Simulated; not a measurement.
# TiNH2 (sextet): one geometry, many settings, part 2 of 2

Gaussian basis; the settings change from run to run. The steps go on from the part before.

## 5. CCSDT(Q) on UHF/STO-3G

Contents of in.yaml:

```yaml
crystal:
  periodic: [false, false, false]
  atoms:
    - {symbol: Ti, position_ang: [0.000000, 0.000000, -0.625607]}
    - {symbol: N, position_ang: [0.000000, 0.000000, 1.791593]}
    - {symbol: H, position_ang: [0.000000, 0.819700, 2.406693]}
    - {symbol: H, position_ang: [0.000000, -0.819700, 2.406693]}
basis:
  gaussian: {orbitals: STO-3G}
magnetization: {spin_polarized: true, initial_magnetization: 5}
hamiltonian: {pseudopotentials: {relativity: scalar}}
correlation: {method: ccsdt_q, electrons: outside_noble_gas}
```

Started as:

```
> dft run in.yaml --threads 1 --pin off --events-out ev --progress --plain --max-ram 2393MiB
```

The log of the run:

```text
Functional definition: HF
  name "HF"
  cite "Fock, Z. Phys. 61, 126 (1930) doi:10.1007/BF01340294"
  parent pbe
  exchange = exact_x
  correlation = 0
483 factors; integrals over basis functions are off by at most 1.1e-7 eV
mean field evaluation 1: about -24427.2763 eV, gradient 1.5e1 eV
mean field evaluation 2: about -24427.3153 eV, gradient 1.5e1 eV
mean field evaluation 4: about -24431.1774 eV, gradient 2.3e0 eV
mean field evaluation 8: about -24431.1638 eV, gradient 7.6e-1 eV
mean field evaluation 16: about -24433.0022 eV, gradient 1.2e-2 eV
mean field evaluation 32: about -24433.0953 eV, gradient 9.0e-2 eV
mean field evaluation 64: about -24433.0965 eV, gradient 4.5e-10 eV
mean field evaluation 96: about -24431.0612 eV, gradient 1.7e-3 eV
mean field evaluation 128: about -24433.0965 eV, gradient 5.0e-4 eV
mean field evaluation 160: about -24432.8756 eV, gradient 1.7e-3 eV
mean field evaluation 192: about -24433.0964 eV, gradient 2.1e-2 eV
mean field evaluation 224: about -24432.9982 eV, gradient 2.0e-2 eV
mean field evaluation 256: about -24432.8810 eV, gradient 9.1e-2 eV
mean field evaluation 288: about -24433.0965 eV, gradient 5.7e-3 eV
mean field evaluation 320: about -24433.0715 eV, gradient 1.7e-2 eV
mean field evaluation 352: about -24433.0965 eV, gradient 3.4e-3 eV
mean field evaluation 384: about -24433.0965 eV, gradient 8.6e-3 eV
mean field evaluation 416: about -24432.8700 eV, gradient 2.8e-1 eV
mean field evaluation 448: about -24433.0911 eV, gradient 1.8e-1 eV
mean field evaluation 480: about -24433.0965 eV, gradient 8.5e-3 eV
mean field evaluation 512: about -24432.3036 eV, gradient 2.3e0 eV
mean field evaluation 544: about -24432.8750 eV, gradient 9.5e-5 eV
mean field evaluation 576: about -24432.9086 eV, gradient 5.6e-1 eV
mean field evaluation 608: about -24432.9720 eV, gradient 6.1e-2 eV
mean field evaluation 640: about -24432.9734 eV, gradient 5.6e-1 eV
mean field evaluation 672: about -24432.8750 eV, gradient 9.3e-3 eV
mean field evaluation 704: about -24432.9979 eV, gradient 6.8e-2 eV
mean field evaluation 736: about -24432.9561 eV, gradient 4.2e-2 eV
mean field evaluation 768: about -24432.8833 eV, gradient 5.1e-1 eV
mean field evaluation 800: about -24432.7881 eV, gradient 9.0e-2 eV
mean field evaluation 832: about -24432.5318 eV, gradient 8.9e-1 eV
mean field evaluation 864: about -24433.0090 eV, gradient 2.8e-1 eV
mean field evaluation 896: about -24432.5092 eV, gradient 7.9e-1 eV
mean field evaluation 928: about -24432.9975 eV, gradient 3.7e-2 eV
mean field evaluation 960: about -24432.0935 eV, gradient 1.3e0 eV
mean field evaluation 992: about -24432.7167 eV, gradient 5.2e-1 eV
mean field evaluation 1024: about -24432.7631 eV, gradient 7.7e-1 eV
mean field evaluation 1056: about -24432.0625 eV, gradient 6.0e-1 eV
mean field evaluation 1088: about -24431.9240 eV, gradient 8.1e-1 eV
mean field evaluation 1120: about -24432.0056 eV, gradient 2.2e-1 eV
mean field evaluation 1152: about -24432.8968 eV, gradient 2.6e-3 eV
mean field evaluation 1184: about -24432.8590 eV, gradient 2.2e0 eV
mean field evaluation 1216: about -24432.7885 eV, gradient 1.0e-3 eV
mean field evaluation 1248: about -24432.5815 eV, gradient 4.0e-1 eV
mean field evaluation 1280: about -24432.8173 eV, gradient 2.8e-1 eV
mean field evaluation 1312: about -24433.0694 eV, gradient 4.2e-3 eV
mean field evaluation 1344: about -24432.7224 eV, gradient 2.2e-1 eV
mean field evaluation 1376: about -24432.4169 eV, gradient 2.0e0 eV
mean field evaluation 1408: about -24432.5050 eV, gradient 1.1e0 eV
mean field evaluation 1440: about -24432.3179 eV, gradient 9.5e-1 eV
mean field evaluation 1472: about -24431.9728 eV, gradient 4.8e-1 eV
mean field evaluation 1504: about -24429.2676 eV, gradient 9.4e-1 eV
mean field evaluation 1536: about -24432.9602 eV, gradient 6.3e-1 eV
mean field evaluation 1568: about -24432.8755 eV, gradient 1.4e-2 eV
mean field evaluation 1600: about -24432.6454 eV, gradient 5.1e-3 eV
mean field evaluation 1632: about -24432.8767 eV, gradient 9.0e-4 eV
mean field evaluation 1664: about -24433.0694 eV, gradient 4.6e-2 eV
mean field evaluation 1696: about -24432.6584 eV, gradient 8.0e-2 eV
mean field evaluation 1728: about -24432.3900 eV, gradient 2.6e-1 eV
mean field evaluation 1760: about -24432.3162 eV, gradient 3.9e-1 eV
mean field evaluation 1792: about -24432.2586 eV, gradient 9.0e-1 eV
mean field evaluation 1824: about -24432.2281 eV, gradient 9.3e-1 eV
mean field evaluation 1856: about -24432.0505 eV, gradient 4.7e-1 eV
mean field evaluation 1888: about -24432.0164 eV, gradient 3.0e-1 eV
mean field evaluation 1920: about -24432.7454 eV, gradient 1.7e-1 eV
mean field evaluation 1952: about -24432.6463 eV, gradient 9.7e-2 eV
mean field evaluation 1984: about -24432.7246 eV, gradient 5.7e-4 eV
mean field evaluation 2016: about -24432.4592 eV, gradient 4.5e-1 eV
mean field evaluation 2048: about -24432.4671 eV, gradient 2.4e-1 eV
mean field evaluation 2080: about -24431.9324 eV, gradient 1.8e-3 eV
mean field evaluation 2112: about -24432.0584 eV, gradient 2.2e-2 eV
mean field evaluation 2144: about -24431.5808 eV, gradient 3.0e-1 eV
mean field evaluation 2176: about -24432.9824 eV, gradient 8.1e-2 eV
mean field evaluation 2208: about -24432.8725 eV, gradient 1.2e-1 eV
mean field evaluation 2240: about -24432.0708 eV, gradient 6.3e-2 eV
mean field evaluation 2272: about -24431.8220 eV, gradient 1.2e-1 eV
mean field evaluation 2304: about -24432.8750 eV, gradient 1.4e-3 eV
mean field evaluation 2336: about -24432.9561 eV, gradient 2.3e-3 eV
mean field evaluation 2368: about -24432.8741 eV, gradient 2.2e-1 eV
mean field evaluation 2400: about -24432.8454 eV, gradient 3.5e-1 eV
mean field evaluation 2432: about -24432.5195 eV, gradient 4.1e-1 eV
mean field evaluation 2464: about -24432.6584 eV, gradient 6.8e-2 eV
mean field evaluation 2496: about -24432.3717 eV, gradient 2.7e-1 eV
mean field evaluation 2528: about -24432.1685 eV, gradient 4.1e-1 eV
mean field evaluation 2560: about -24432.7246 eV, gradient 1.9e-4 eV
mean field evaluation 2592: about -24432.0312 eV, gradient 4.1e-1 eV
mean field evaluation 2624: about -24431.8645 eV, gradient 1.9e-3 eV
mean field evaluation 2656: about -24432.8750 eV, gradient 7.9e-3 eV
mean field evaluation 2688: about -24432.8767 eV, gradient 2.6e-3 eV
mean field evaluation 2720: about -24432.4912 eV, gradient 3.1e-1 eV
mean field evaluation 2752: about -24432.7239 eV, gradient 1.4e-1 eV
mean field evaluation 2784: about -24432.7904 eV, gradient 2.1e-1 eV
mean field evaluation 2816: about -24432.5016 eV, gradient 1.0e0 eV
mean field evaluation 2848: about -24432.3431 eV, gradient 6.1e-2 eV
mean field evaluation 2880: about -24432.9561 eV, gradient 2.2e-4 eV
mean field evaluation 2912: about -24432.3357 eV, gradient 1.1e0 eV
mean field evaluation 2944: about -24431.8836 eV, gradient 1.2e0 eV
mean field evaluation 2976: about -24431.8554 eV, gradient 5.4e-1 eV
mean field evaluation 3008: about -24432.9824 eV, gradient 3.7e-2 eV
mean field evaluation 3040: about -24432.9979 eV, gradient 1.5e-4 eV
mean field evaluation 3072: about -24432.7060 eV, gradient 4.4e-1 eV
mean field evaluation 3104: about -24432.7945 eV, gradient 4.6e-2 eV
mean field evaluation 3136: about -24432.9544 eV, gradient 7.6e-2 eV
mean field evaluation 3168: about -24432.4110 eV, gradient 2.9e-1 eV
mean field evaluation 3200: about -24432.3412 eV, gradient 1.1e-2 eV
mean field evaluation 3232: about -24432.5043 eV, gradient 9.4e-1 eV
mean field evaluation 3264: about -24432.8651 eV, gradient 6.4e-1 eV
mean field evaluation 3296: about -24432.0880 eV, gradient 4.4e-1 eV
mean field evaluation 3328: about -24431.8418 eV, gradient 1.8e0 eV
mean field evaluation 3360: about -24431.8645 eV, gradient 1.2e-3 eV
mean field evaluation 3392: about -24432.8923 eV, gradient 2.9e-1 eV
mean field evaluation 3424: about -24432.4941 eV, gradient 8.2e-3 eV
mean field evaluation 3456: about -24432.5636 eV, gradient 8.7e-1 eV
mean field evaluation 3488: about -24432.8430 eV, gradient 6.3e-1 eV
mean field evaluation 3520: about -24432.5918 eV, gradient 3.2e-1 eV
mean field evaluation 3552: about -24432.9908 eV, gradient 2.9e-1 eV
mean field evaluation 3584: about -24432.1731 eV, gradient 6.9e-2 eV
mean field evaluation 3616: about -24432.0276 eV, gradient 1.1e0 eV
mean field evaluation 3648: about -24432.8759 eV, gradient 1.7e-1 eV
mean field evaluation 3680: about -24432.8229 eV, gradient 8.7e-2 eV
mean field evaluation 3712: about -24432.3547 eV, gradient 8.9e-2 eV
mean field evaluation 3744: about -24431.7340 eV, gradient 8.8e-2 eV
mean field -24433.09648844 eV, -897.8997346024 hartree, gradient 4.1e-10 eV, S^2 8.758704; 72 other end points of the search recorded, 0 dependent functions left out
determinant -24433.09648844 eV, -897.8997346024 hartree, with singles and doubles -24434.61301723 eV, -897.9554660075 hartree
determinant -24433.09532634 eV, -897.8996918962 hartree, with singles and doubles -24434.61080025 eV, -897.9553845350 hartree
determinant -24433.06944233 eV, -897.8987406763 hartree, with singles and doubles -24434.62293294 eV, -897.9558304032 hartree
determinant -24433.01053936 eV, -897.8965760320 hartree, with singles and doubles -24434.57063475 eV, -897.9539084803 hartree
determinant -24433.00691281 eV, -897.8964427588 hartree, with singles and doubles -24434.58341356 eV, -897.9543780929 hartree
determinant -24432.99785819 eV, -897.8961100078 hartree, with singles and doubles -24434.58224244 eV, -897.9543350550 hartree
determinant -24432.98207765 eV, -897.8955300836 hartree, with singles and doubles -24434.58313228 eV, -897.9543677561 hartree
determinant -24432.95610376 eV, -897.8945755606 hartree, with singles and doubles -24434.50852743 eV, -897.9516260783 hartree
determinant -24432.89680385 eV, -897.8923963293 hartree, with singles and doubles -24434.46923351 eV, -897.9501820535 hartree
determinant -24432.87673860 eV, -897.8916589450 hartree, with singles and doubles -24434.52889314 eV, -897.9523745045 hartree
determinant -24432.87503469 eV, -897.8915963274 hartree, with singles and doubles -24434.46846386 eV, -897.9501537694 hartree
determinant -24432.87361636 eV, -897.8915442048 hartree, with singles and doubles -24434.47772249 eV, -897.9504940177 hartree
determinant -24432.80120633 eV, -897.8888831852 hartree, with singles and doubles -24434.41846855 eV, -897.9483164754 hartree
determinant -24432.79192256 eV, -897.8885420127 hartree, with singles and doubles -24434.41054015 eV, -897.9480251122 hartree
determinant -24432.78854872 eV, -897.8884180267 hartree, with singles and doubles -24434.40641457 eV, -897.9478735001 hartree
determinant -24432.77272641 eV, -897.8878365674 hartree, with singles and doubles -24434.44696602 eV, -897.9493637381 hartree
determinant -24432.72460891 eV, -897.8860682821 hartree, with singles and doubles -24434.31130379 eV, -897.9443782433 hartree
determinant -24432.69694213 eV, -897.8850515466 hartree, with singles and doubles -24434.37271417 eV, -897.9466350331 hartree
determinant -24432.68203577 eV, -897.8845037477 hartree, with singles and doubles -24434.33899259 eV, -897.9453957877 hartree
determinant -24432.65843359 eV, -897.8836363837 hartree, with singles and doubles -24434.41045039 eV, -897.9480218136 hartree
determinant -24432.64543580 eV, -897.8831587236 hartree, with singles and doubles -24434.46410830 eV, -897.9499937053 hartree
determinant -24432.60404337 eV, -897.8816375802 hartree, with singles and doubles -24434.25051254 eV, -897.9421442059 hartree
determinant -24432.58520489 eV, -897.8809452787 hartree, with singles and doubles -24434.25354010 eV, -897.9422554666 hartree
determinant -24432.51558161 eV, -897.8783866702 hartree, with singles and doubles -24434.26154084 eV, -897.9425494886 hartree
determinant -24432.49412996 eV, -897.8775983369 hartree, with singles and doubles -24434.28386612 eV, -897.9433699275 hartree
determinant -24432.42368809 eV, -897.8750096456 hartree, with singles and doubles -24434.24334060 eV, -897.9418806421 hartree
determinant -24432.35640705 eV, -897.8725371132 hartree, with singles and doubles -24434.21194734 eV, -897.9407269611 hartree
determinant -24432.34144141 eV, -897.8719871361 hartree, with singles and doubles -24434.28305211 eV, -897.9433400133 hartree
determinant -24432.33204806 eV, -897.8716419368 hartree, with singles and doubles -24434.24077747 eV, -897.9417864487 hartree
determinant -24432.16882520 eV, -897.8656436071 hartree, with singles and doubles -24434.05795387 eV, -897.9350678054 hartree
determinant -24432.07111051 eV, -897.8620526588 hartree, with singles and doubles -24433.64908667 eV, -897.9200422128 hartree
determinant -24432.05845306 eV, -897.8615875059 hartree, with singles and doubles -24433.68488862 eV, -897.9213579103 hartree
determinant -24432.00960179 eV, -897.8597922548 hartree, with singles and doubles -24433.58035950 eV, -897.9175165360 hartree
determinant -24432.00776180 eV, -897.8597246367 hartree, with singles and doubles -24433.71405020 eV, -897.9224295786 hartree
determinant -24432.00474636 eV, -897.8596138211 hartree, with singles and doubles -24433.57574082 eV, -897.9173468027 hartree
determinant -24432.00373513 eV, -897.8595766591 hartree, with singles and doubles -24433.64607177 eV, -897.9199314173 hartree
determinant -24431.93241918 eV, -897.8569558464 hartree, with singles and doubles -24433.36031662 eV, -897.9094301095 hartree
determinant -24431.88010253 eV, -897.8550332449 hartree, with singles and doubles -24434.00605090 eV, -897.9331604063 hartree
determinant -24431.86810368 eV, -897.8545922953 hartree, with singles and doubles -24433.87621846 eV, -897.9283891522 hartree
determinant -24431.86450196 eV, -897.8544599344 hartree, with singles and doubles -24433.48453112 eV, -897.9139949079 hartree
determinant -24431.82243262 eV, -897.8529139146 hartree, with singles and doubles -24433.42220034 eV, -897.9117042941 hartree
determinant -24431.79111075 eV, -897.8517628573 hartree, with singles and doubles -24433.54430980 eV, -897.9161917339 hartree
determinant -24431.77894167 eV, -897.8513156517 hartree, with singles and doubles -24433.16478715 eV, -897.9022445339 hartree
determinant -24431.58135278 eV, -897.8440543940 hartree, with singles and doubles -24432.89739671 eV, -897.8924181163 hartree
determinant -24431.58030219 eV, -897.8440157855 hartree, with singles and doubles -24432.89191812 eV, -897.8922167820 hartree
determinant -24431.06121384 eV, -897.8249396406 hartree, with singles and doubles -24432.39442289 eV, -897.8739341694 hartree
determinant -24433.09648844 eV, -897.8997346024 hartree, with singles and doubles -24434.75001360 eV, -897.9605005314 hartree
determinant -24433.09532634 eV, -897.8996918962 hartree, with singles and doubles -24434.75251133 eV, -897.9605923213 hartree
determinant -24433.06944233 eV, -897.8987406763 hartree, with singles and doubles -24434.84665507 eV, -897.9640520400 hartree
determinant -24433.01053936 eV, -897.8965760320 hartree, with singles and doubles -24434.84891553 eV, -897.9641351101 hartree
determinant -24433.00691281 eV, -897.8964427588 hartree, with singles and doubles -24434.84871198 eV, -897.9641276300 hartree
determinant -24432.99785819 eV, -897.8961100078 hartree, with singles and doubles -24434.75946335 eV, -897.9608478032 hartree
determinant -24432.98207765 eV, -897.8955300836 hartree, with singles and doubles -24434.75937650 eV, -897.9608446115 hartree
determinant -24432.95610376 eV, -897.8945755606 hartree, with singles and doubles -24434.42976070 eV, -897.9487314545 hartree
determinant -24432.89680385 eV, -897.8923963293 hartree, with singles and doubles -24434.74213014 eV, -897.9602108196 hartree
determinant -24432.87673860 eV, -897.8916589450 hartree, with singles and doubles -24434.83153919 eV, -897.9634965415 hartree
determinant -24432.87503469 eV, -897.8915963274 hartree, with singles and doubles -24434.74273143 eV, -897.9602329167 hartree
determinant -24432.87361636 eV, -897.8915442048 hartree, with singles and doubles -24434.85965828 eV, -897.9645298990 hartree
determinant -24432.80120633 eV, -897.8888831852 hartree, with singles and doubles -24434.56513300 eV, -897.9537062945 hartree
determinant -24432.79192256 eV, -897.8885420127 hartree, with singles and doubles -24434.55938389 eV, -897.9534950187 hartree
determinant -24432.78854872 eV, -897.8884180267 hartree, with singles and doubles -24434.55782005 eV, -897.9534375487 hartree
determinant -24432.77272641 eV, -897.8878365674 hartree, with no singles and doubles
determinant -24432.72460891 eV, -897.8860682821 hartree, with no singles and doubles
determinant -24432.69694213 eV, -897.8850515466 hartree, with singles and doubles -24434.85918632 eV, -897.9645125550 hartree
determinant -24432.68203577 eV, -897.8845037477 hartree, with singles and doubles -24434.85910859 eV, -897.9645096983 hartree
determinant -24432.65843359 eV, -897.8836363837 hartree, with singles and doubles -24434.43960627 eV, -897.9490932724 hartree
determinant -24432.64543580 eV, -897.8831587236 hartree, with singles and doubles -24434.85291912 eV, -897.9642822396 hartree
determinant -24432.60404337 eV, -897.8816375802 hartree, with no singles and doubles
determinant -24432.58520489 eV, -897.8809452787 hartree, with no singles and doubles
determinant -24432.51558161 eV, -897.8783866702 hartree, with no singles and doubles
determinant -24432.49412996 eV, -897.8775983369 hartree, with singles and doubles -24434.83997036 eV, -897.9638063814 hartree
determinant -24432.42368809 eV, -897.8750096456 hartree, with no singles and doubles
determinant -24432.35640705 eV, -897.8725371132 hartree, with no singles and doubles
determinant -24432.34144141 eV, -897.8719871361 hartree, with singles and doubles -24434.33626148 eV, -897.9452954214 hartree
determinant -24432.33204806 eV, -897.8716419368 hartree, with no singles and doubles
determinant -24432.16882520 eV, -897.8656436071 hartree, with no singles and doubles
determinant -24432.07111051 eV, -897.8620526588 hartree, with no singles and doubles
determinant -24432.05845306 eV, -897.8615875059 hartree, with singles and doubles -24434.14983716 eV, -897.9384444541 hartree
determinant -24432.00960179 eV, -897.8597922548 hartree, with no singles and doubles
determinant -24432.00776180 eV, -897.8597246367 hartree, with no singles and doubles
determinant -24432.00474636 eV, -897.8596138211 hartree, with no singles and doubles
determinant -24432.00373513 eV, -897.8595766591 hartree, with no singles and doubles
determinant -24431.93241918 eV, -897.8569558464 hartree, with no singles and doubles
determinant -24431.88010253 eV, -897.8550332449 hartree, with no singles and doubles
determinant -24431.86810368 eV, -897.8545922953 hartree, with no singles and doubles
determinant -24431.86450196 eV, -897.8544599344 hartree, with no singles and doubles
determinant -24431.82243262 eV, -897.8529139146 hartree, with no singles and doubles
determinant -24431.79111075 eV, -897.8517628573 hartree, with no singles and doubles
determinant -24431.77894167 eV, -897.8513156517 hartree, with no singles and doubles
determinant -24431.58135278 eV, -897.8440543940 hartree, with no singles and doubles
determinant -24431.58030219 eV, -897.8440157855 hartree, with no singles and doubles
determinant -24431.06121384 eV, -897.8249396406 hartree, with no singles and doubles
10 core orbitals not correlated: weight in the atoms' cores, before any rotation towards them, 1.000 or more for the frozen orbitals, at most 0.000 for the correlated occupied ones
[... 1 line left out ...]
second order -1.02862392 eV of doubles, -0.00000000 eV of singles
[... 254 lines left out ...]
perturbative correction -0.00019170 eV, -0.0000070450 hartree
WARN: these amplitudes may be one of several solutions (largest doubles amplitude 0.82, level shift 0.00 eV)
Total energy: -24434.79600998 eV, -897.9621908670 hartree
Relativity: scalar
```

Run time: 60 s. Hardware: 1 thread of Arm Neoverse V2, shared host.

From the report: ⟨S²⟩ of the determinant 8.759 (pure sextet: 8.75); correlation -1.6995 eV; T1 0.074; largest double amplitude 0.82. The report flags that the cluster equations may have other roots.

## 6. BCCD on UHF/STO-3G

Edit in.yaml of step 5 so:

```diff
@@ -10,3 +10,2 @@
 magnetization: {spin_polarized: true, initial_magnetization: 5}
-hamiltonian: {pseudopotentials: {relativity: scalar}}
-correlation: {method: ccsdt_q, electrons: outside_noble_gas}
+correlation: {method: bccd, electrons: all}
```

Same command.

The log of the run (excerpt; [...] marks lines left out):

```text
Functional definition: HF
  name "HF"
  cite "Fock, Z. Phys. 61, 126 (1930) doi:10.1007/BF01340294"
  parent pbe
[...]
331 factors; integrals over basis functions are off by at most 1.5e-4 eV
[...]
mean field -24336.69237814 eV, -894.3569488941 hartree, gradient 2.6e-6 eV, S^2 8.758730; 71 other end points of the search recorded, 0 dependent functions left out
[...]
determinant -24335.87566396 eV, -894.3269352016 hartree, with no singles and doubles
reference -24336.69237814 eV, -894.3569488941 hartree; 18, 13 occupied and 7, 12 virtual orbitals, 331 factors
second order -2.00784177 eV of doubles, -0.00000000 eV of singles
cycle   1  -2.65508645 eV  change   -4.9e-3 eV  update   6.9e-3
[...]
the amplitudes didn't converge, or were refused; trying again from first-order amplitudes
[...]
cycle 232  -2.66272839 eV  change   -1.1e-5 eV  update   2.9e-5
Total energy: -24339.35510653 eV, -894.4548023577 hartree
```

Wall time 2.1 min (1 thread of Arm Neoverse V2, shared host).

From the report: ⟨S²⟩ of the determinant 8.759 (pure sextet: 8.75); correlation -2.6627 eV; largest double amplitude 0.34.

## 7. The runs in one table

 † marks a result that the program doubts.

```tsv
level	correlated	functions	energy (eV)	time
CCSD(T) on UHF/STO-3G	valence	25	-24339.4512	45 s
CCSD(T) on ROHF/def2-mTZVP	valence	58	-24608.2161	83 s
CISD/def2-SVPD	outside noble gas	70	-24598.5071	79 s
CCSDT(Q) on UHF/STO-3G (relativity set) †	outside noble gas	25	-24434.7960	60 s
BCCD on UHF/STO-3G	all	25	-24339.3551	2.1 min
```

## 8. What came out

What follows sums up all 2 parts.

| quantity | value |
| --- | --- |
| runs | 5 |
| quickest | CCSD(T) on UHF/STO-3G, 45 s |
| slowest | BCCD on UHF/STO-3G, 2.1 min |

Total energies in different bases, with other cores or another treatment of relativity can't be set against each other. BCCD on UHF/STO-3G took 3 times as long as CCSD(T) on UHF/STO-3G; the jobs differ in more than the method.
